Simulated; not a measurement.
**Excited configurations of Kr⁺**

Aim: excitation energies and quantum defects of the outer electron of Kr⁺, by total-energy differences.

Program: a radial shooting solver on a logarithmic mesh, Libxc functionals. Level of theory: Dirac Kohn-Sham, PBE, spin-unpolarised, spherical densities, finite nucleus; open shells fill j = l - 1/2 first. These are calculated values, not measurements, unless marked.

## 1. The system

| Item | Value |
| --- | --- |
| element | krypton (Z = 36) |
| charge | +1 |
| electrons | 35 |
| configuration | [Ar] 3d10 4s2 4p5 |
| nuclear rms radius | 4.1884 fm |

## 2. Ground configuration: [Ar] 3d10 4s2 4p5

The run's settings:

```text
Z 36
configuration [Ar] 3d10 4s2 4p5
relativity Dirac
functional pbe,pbe
spin unpolarised
j_filling energy
nucleus finite rms 4.1884 fm
c 137.035999084
```

## 3. The ion: [Ar] 3d10 4s2 4p4

Settings, as their differences from step 2:

```diff
@@ -1,3 +1,3 @@
 Z 36
-configuration [Ar] 3d10 4s2 4p5
+configuration [Ar] 3d10 4s2 4p4
 relativity Dirac
```

## 4. Outer electron in 4d: [Ar] 3d10 4s2 4p4 4d1

Settings, as their differences from step 3:

```diff
@@ -1,3 +1,3 @@
 Z 36
-configuration [Ar] 3d10 4s2 4p4
+configuration [Ar] 3d10 4s2 4p4 4d1
 relativity Dirac
```

## 5. Outer electron in 4f: [Ar] 3d10 4s2 4p4 4f1

Settings, as their differences from step 4:

```diff
@@ -1,3 +1,3 @@
 Z 36
-configuration [Ar] 3d10 4s2 4p4 4d1
+configuration [Ar] 3d10 4s2 4p4 4f1
 relativity Dirac
```

## 6. Outer electron in 5s: [Ar] 3d10 4s2 4p4 5s1

Settings, as their differences from step 5:

```diff
@@ -1,3 +1,3 @@
 Z 36
-configuration [Ar] 3d10 4s2 4p4 4f1
+configuration [Ar] 3d10 4s2 4p4 5s1
 relativity Dirac
```

## 7. Outer electron in 5d: [Ar] 3d10 4s2 4p4 5d1

Settings, as their differences from step 6:

```diff
@@ -1,3 +1,3 @@
 Z 36
-configuration [Ar] 3d10 4s2 4p4 5s1
+configuration [Ar] 3d10 4s2 4p4 5d1
 relativity Dirac
```

## 8. Outer electron in 5f: [Ar] 3d10 4s2 4p4 5f1

Settings, as their differences from step 7:

```diff
@@ -1,3 +1,3 @@
 Z 36
-configuration [Ar] 3d10 4s2 4p4 5d1
+configuration [Ar] 3d10 4s2 4p4 5f1
 relativity Dirac
```

## 9. Outer electron in 6s: [Ar] 3d10 4s2 4p4 6s1

Settings, as their differences from step 8:

```diff
@@ -1,3 +1,3 @@
 Z 36
-configuration [Ar] 3d10 4s2 4p4 5f1
+configuration [Ar] 3d10 4s2 4p4 6s1
 relativity Dirac
```

## 10. Outer electron in 6p: [Ar] 3d10 4s2 4p4 6p1

Settings, as their differences from step 9:

```diff
@@ -1,3 +1,3 @@
 Z 36
-configuration [Ar] 3d10 4s2 4p4 6s1
+configuration [Ar] 3d10 4s2 4p4 6p1
 relativity Dirac
```

## 11. Outer electron in 7s: [Ar] 3d10 4s2 4p4 7s1

Settings, as their differences from step 10:

```diff
@@ -1,3 +1,3 @@
 Z 36
-configuration [Ar] 3d10 4s2 4p4 6p1
+configuration [Ar] 3d10 4s2 4p4 7s1
 relativity Dirac
```

## 12. Outer electron in 7p: [Ar] 3d10 4s2 4p4 7p1

Settings, as their differences from step 11:

```diff
@@ -1,3 +1,3 @@
 Z 36
-configuration [Ar] 3d10 4s2 4p4 7s1
+configuration [Ar] 3d10 4s2 4p4 7p1
 relativity Dirac
```

**Question.** What will these runs give? Wanted: for each run, outer orbital; excitation; binding; n*; quantum defect; <r>.

**Answer**, as computed:

| outer orbital | excitation (eV) | binding (eV) | n* | quantum defect | <r> (bohr) |
| --- | --- | --- | --- | --- | --- |
| 4d | 16.303 | 8.585 | 2.518 | 1.482 | 3.375 |
| 4f | 21.359 | 3.528 | 3.927 | 0.073 | 8.564 |
| 5s | 14.688 | 10.199 | 2.310 | 2.690 | 4.193 |
| 5d | 20.381 | 4.507 | 3.475 | 1.525 | 7.936 |
| 5f | 22.493 | 2.395 | 4.767 | 0.233 | 14.54 |
| 6s | 19.768 | 5.120 | 3.260 | 2.740 | 8.300 |
| 6p | 20.698 | 4.189 | 3.604 | 2.396 | 9.712 |
| 7s | 21.809 | 3.079 | 4.204 | 2.796 | 13.79 |
| 7p | 22.248 | 2.639 | 4.541 | 2.459 | 15.69 |

In words: Binding is E(ion) − E, and n* = 2/√(2·binding) in atomic units. The Δ-SCF energy to the ion that was run is 24.888 eV (NIST's first ionisation energy, to the ion's ground state: 24.360 eV, measured). Mean quantum defects: d 1.50, f 0.15, s 2.74, p 2.43. They fall with l, since high-l orbitals stay out of the core. Self-interaction in the functional shifts them, so they are the method's values and not measured ones. Spin polarisation and multiplet splitting are left out, so open shells lie too high by an amount that depends on their filling.

**Sources of the measured values.**

From NIST: ionisation energy of Kr⁺ 24.3598 eV.

Cost: 11 timed runs behind this took 0.09 to 0.12 s of wall time each (median 0.11 s), on one thread (processor not recorded).
